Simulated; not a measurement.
# CaCu2S2: magnetic states, part 3 of 4

The task, for CaCu2S2: make a base run at the listed cell, then find which magnetic order is lowest.

DFT PBE, scalar-relativistic, plane waves, PAW for the base; runs at other levels say so in their headings and inputs. The steps go on from the part before. Steps at another level of theory say so in their titles or inputs.

## 7. Magnetic start with r2SCAN: no spin polarisation

Contents of input.yaml:

```yaml
crystal:
  lattice:
    - [3.9399999606, 0.0, 0.0]
    - [-1.9699999803, 3.4121400568, 0.0]
    - [0.0, 0.0, 6.523]
  atoms:
    - { symbol: Ca, position: [0.0, 0.0, 0.0] }
    - { symbol: Cu, position: [0.3333333333, 0.6666666667, 0.37649] }
    - { symbol: Cu, position: [0.6666666667, 0.3333333333, 0.62351] }
    - { symbol: S, position: [0.3333333333, 0.6666666667, 0.7463] }
    - { symbol: S, position: [0.6666666667, 0.3333333333, 0.2537] }
basis:
  ecutwfc: 500
kpoints:
  mp_grid: { grid: [12, 12, 4] }
hamiltonian:
  xc: r2scan
scf:
  occupations: { method: gaussian, width: 0.02 }
output:
  forces: true
  stress: true
  eigenvalues: true
```

Command:

```sh
> dft run input.yaml --threads 1 --pin off --max-ram 2560MiB --backend cpu --events-out ev --progress --plain --runs-dir out
```

The log of the run:

```text
Warning: RAYON_NUM_THREADS=1 ignored (pool sized by the plan → 1); use --threads N
Engine: dft, aarch64-unknown-linux-gnu
Pseudopotentials: kind: paw
Pseudopotential: Ca, paw, valence charge 10, recommended cutoff 500 eV (meta_gga), Ca.paw
Pseudopotential: Cu, paw, valence charge 19, recommended cutoff 500 eV (meta_gga), Cu.paw
Pseudopotential: S, paw, valence charge 6, recommended cutoff 500 eV (meta_gga), S.paw
Functional definition: r2SCAN
  parameter k0 = 0.174
  parameter k1 = 0.065
  parameter a1 = 4.9479
  exchange = r2scan_x(k0 = k0, k1 = k1, a1 = a1)
  correlation = r2scan_c
Crystal: 5 atoms, lattice volume = 87.694 Å³
Basis set: ecut = 500 eV, 2237 PW (Γ), exchange–correlation on 120×120×192 points (64 copies of the dense FFT grid, shifted against one another)
Bands: 36, of which v1, the nominal top of the filled ones, is band 30 counted from 1 (29 counted from 0)
Symmetry: 12 space group operations
Space group: P-3m1 (ITA 164), of the structure as read, at distance tolerance 4.4e-5 Å
k-points: 69 of 576
Non-local potential: Ca, projectors of the file, l = 0: 3, l = 1: 2, l = 2: 2
Non-local potential: Cu, projectors of the file, l = 0: 3, l = 1: 2, l = 2: 3, l = 3: 1
Non-local potential: S, projectors of the file, l = 0: 2, l = 1: 2, l = 2: 2
PAW form: soft (Blöchl's): semilocal exchange-correlation on the pseudo side does not see the compensation charge
PAW frozen core: Ca, regenerated for the run's functional (the file was generated under x = pbe(κ = 0.804, μ = 0.2195149727645171), c = pbe(β = 0.06672455060314922))
PAW frozen core: Cu, regenerated for the run's functional (the file was generated under x = pbe(κ = 0.804, μ = 0.2195149727645171), c = pbe(β = 0.06672455060314922))
PAW frozen core: S, regenerated for the run's functional (the file was generated under x = pbe(κ = 0.804, μ = 0.2195149727645171), c = pbe(β = 0.06672455060314922))
PAW one-centre angular grid: Ca, 302 points (default); XC on 160 Gauss nodes
PAW one-centre angular grid: Cu, 590 points (default); XC on 160 Gauss nodes
PAW one-centre angular grid: S, 302 points (default); XC on 160 Gauss nodes
Initial density: superposition of atomic densities (neutral atoms: chi_scale 0, normalization atom), corrected by the library's trained network
Initial wavefunctions: pseudopotential atomic-orbital guess
Functional: x = r2scan, c = r2scan; τ floored in thin density (d = 2e-4 eV/Å³)
SCF iter   1: F=—  HF=-16901.271372 eV  |F-HF|=—  |Δ(HF+E_count)|=         —  Δρ=2.92e-2  dr2=5.00e-1  dr2_τ=1.23e-2  ethr=1.77e-3  ⟨swp⟩=8.4  Hψ=11756  notcnv=0
preconditioner: auto → Resta (q_TF=auto, 2.561 Å⁻¹)  ε∞=6.5  [insulator: Δε(μ)=1.748 eV  Ē_g=10.979 eV  σ=0.020 eV  W_gap=1.00  n_scr=22 (ndim 8)  ℏωp=25.7 eV  f_vac=0.019  D(μ)=0.00/eV (n_scr^D=0)  ε∞_Penn≈6.5]
SCF iter   2: F=—  HF=-16901.320691 eV  |F-HF|=—  |Δ(HF+E_count)|=   4.93e-2  Δρ=1.79e-2  dr2=1.57e-1  dr2_τ=3.85e-3  ethr=8.33e-4  ⟨swp⟩=3.0  Hψ=5086  notcnv=0  defer=101
SCF iter   3: F=—  HF=-16901.262151 eV  |F-HF|=—  |Δ(HF+E_count)|=   5.85e-2  Δρ=6.38e-3  dr2=2.85e-2  dr2_τ=2.08e-4  ethr=2.61e-4  ⟨swp⟩=2.0  Hψ=4153  notcnv=0  defer=32
automatic band count: iteration 3 solves 35 bands in place of 36: the levels show a gap, and the empty bands left out lie too high to hold charge; the band table lists the bands solved (type scf.n_extra_bands for more)
SCF iter   4: F=—  HF=-16901.257034 eV  |F-HF|=—  |Δ(HF+E_count)|=   5.12e-3  Δρ=9.55e-4  dr2=5.31e-4  dr2_τ=4.19e-5  ethr=4.76e-5  ⟨swp⟩=2.8  Hψ=4155  notcnv=0  defer=69
SCF iter   5: F=—  HF=-16901.257432 eV  |F-HF|=—  |Δ(HF+E_count)|=   3.99e-4  Δρ=4.20e-4  dr2=1.56e-4  dr2_τ=6.55e-6  ethr=8.85e-7  ⟨swp⟩=2.0  Hψ=3423  notcnv=0  defer=69
SCF iter   6: F=—  HF=-16901.257459 eV  |F-HF|=—  |Δ(HF+E_count)|=   2.65e-5  Δρ=2.14e-4  dr2=4.10e-5  dr2_τ=4.63e-7  ethr=2.59e-7  ⟨swp⟩=2.0  Hψ=3472  notcnv=0  defer=69
SCF iter   7: F=—  HF=-16901.257459 eV  |F-HF|=—  |Δ(HF+E_count)|=   2.43e-7  Δρ=6.68e-5  dr2=3.87e-6  dr2_τ=3.01e-8  ethr=6.83e-8  ⟨swp⟩=2.2  Hψ=3300  notcnv=0  defer=69
SCF iter   8: F=-16901.257459 eV  HF=-16901.257459 eV  |F-HF|=1.71e-10  |Δ(HF+E_count)|=   2.58e-7  Δρ=5.32e-6  dr2=3.83e-8  dr2_τ=6.81e-10  ethr=1.67e-10  ⟨swp⟩=8.5  Hψ=11326  notcnv=0
SCF 1 converged in 8 iterations: F = -16901.257459 eV  dr2 = 3.83e-8
SCF converged after 8 iterations
Free energy (F): -16901.257459 eV
Harris-Foulkes:  -16901.257459 eV  (|F-HF|=1.71e-10)
Internal energy: -16901.257459 eV  (E = F + TS)
E sigma→0 (E₀):  -16901.257459 eV
Fermi energy:    10.635997 eV
--- Per-component energies (eV) ---
  E_band       = -1088.980898
  E_kinetic    = 1094.750008
  E_local      = -12459.861523  (includes V_loc(G=0)·N_el)
  E_nonlocal   = 933.938550
  E_hartree    = 5513.464940
  E_xc         = -486.745018
  E_vxc        = -629.452198  (∫ρ·V_xc dr)
  E_paw        = -5460.102633  (= ΣΔE_a)
  E_vpaw       = -1092.721679  (= ΣTr[D̂ρ^β])
  E_aug_tail   = 0.000301  (compensation charges beyond the density's cutoff)
  E_vtau       = 37.449697  (kinetic-family band-sum trace: ∫τ·v_τ [+ j·A + Jᵃ·Aᵃ] dr)
  E_ewald      = -6035.659669
  E_core_change = -1.042415  (= ΣΔE_core)
  E_smearing   = -0.000000  (= −TS)
  E_closure    = 0.000000  (closes the sum)
  Σ components = -16901.257459   (vs F -16901.257459, Δ=0.00e0)
--- Forces (eV/Å), atoms counted from 1 ---
  atom   1  Ca     0.00000000     0.00000000     0.00000000
  atom   2  Cu     0.00000000     0.00000000     0.03350753
  atom   3  Cu     0.00000000     0.00000000    -0.03350753
  atom   4  S     -0.00000000     0.00000000    -0.34610499
  atom   5  S      0.00000000     0.00000000     0.34610499
  max |Σ_I F_I| component: 1.11e-16 eV/Å
--- Stress (GPa, compression-positive) ---
       -2.332656       0.000000       0.000000
       -0.000000      -2.332656       0.000000
        0.000000       0.000000      -1.956348
  P = ⅓ Tr σ = -2.2072 GPa (-22.072 kbar)
--- Band table (eV; the first three rows and the last of 69) ---
  k-point 0: bands = ["-105.6163", "-105.6144", "-61.5114", "-61.5032", "-61.4644", "-61.4644", "-61.4559", "-61.4559", "-32.4107", "-12.6429", "-12.5332", "-12.5332", "-4.6978", "-3.7925", "3.7534", "5.6932", "5.6932", "5.7271", "5.7271", "5.8090", "7.4278", "7.4278", "8.0050", "8.1871", "8.1871", "9.2374", "9.2374", "9.7358", "9.8578", "9.8578", "11.4140", "12.4930", "12.9709", "13.4874", "13.4874"]
  k-point 1: bands = ["-105.6163", "-105.6144", "-61.5114", "-61.5032", "-61.4644", "-61.4644", "-61.4559", "-61.4559", "-32.4107", "-12.6436", "-12.5332", "-12.5332", "-4.5823", "-3.9394", "4.0388", "5.5053", "5.5627", "5.5627", "5.8689", "5.8689", "7.4611", "7.4611", "7.9976", "8.1659", "8.1659", "9.2649", "9.2649", "9.4063", "9.7285", "9.7285", "12.0835", "12.4358", "13.2904", "13.5443", "13.5443"]
  k-point 2: bands = ["-105.6163", "-105.6144", "-61.5114", "-61.5032", "-61.4644", "-61.4644", "-61.4559", "-61.4559", "-32.4107", "-12.6444", "-12.5332", "-12.5332", "-4.3373", "-4.2152", "4.6267", "4.8906", "5.5053", "5.5053", "5.9378", "5.9378", "7.4970", "7.4970", "7.9975", "8.1436", "8.1436", "9.2198", "9.3138", "9.3138", "9.5821", "9.5821", "12.2467", "12.6022", "13.5338", "13.5338", "14.3320"]
  k-point 68: bands = ["-105.6153", "-105.6153", "-61.5079", "-61.5079", "-61.4657", "-61.4597", "-61.4597", "-61.4549", "-32.3993", "-12.6389", "-12.6389", "-12.5863", "-3.7056", "-3.7056", "4.1558", "4.1558", "4.8958", "5.2151", "5.8276", "5.8276", "7.3417", "7.4447", "7.7744", "7.7744", "7.9774", "8.1156", "8.1156", "8.7486", "8.7486", "9.0969", "13.3351", "13.3351", "14.3854", "14.8929", "14.8929"]
```

It took 29 s on 1 thread of Arm Neoverse V1, shared host; peak memory 0.67 GiB.

Read-out: -3380.2515 eV/atom at zero smearing, pressure -2.21 GPa, largest force 0.346 eV/Å and a gap of 1.56 eV on the mesh.

[end of part 3 of 4]
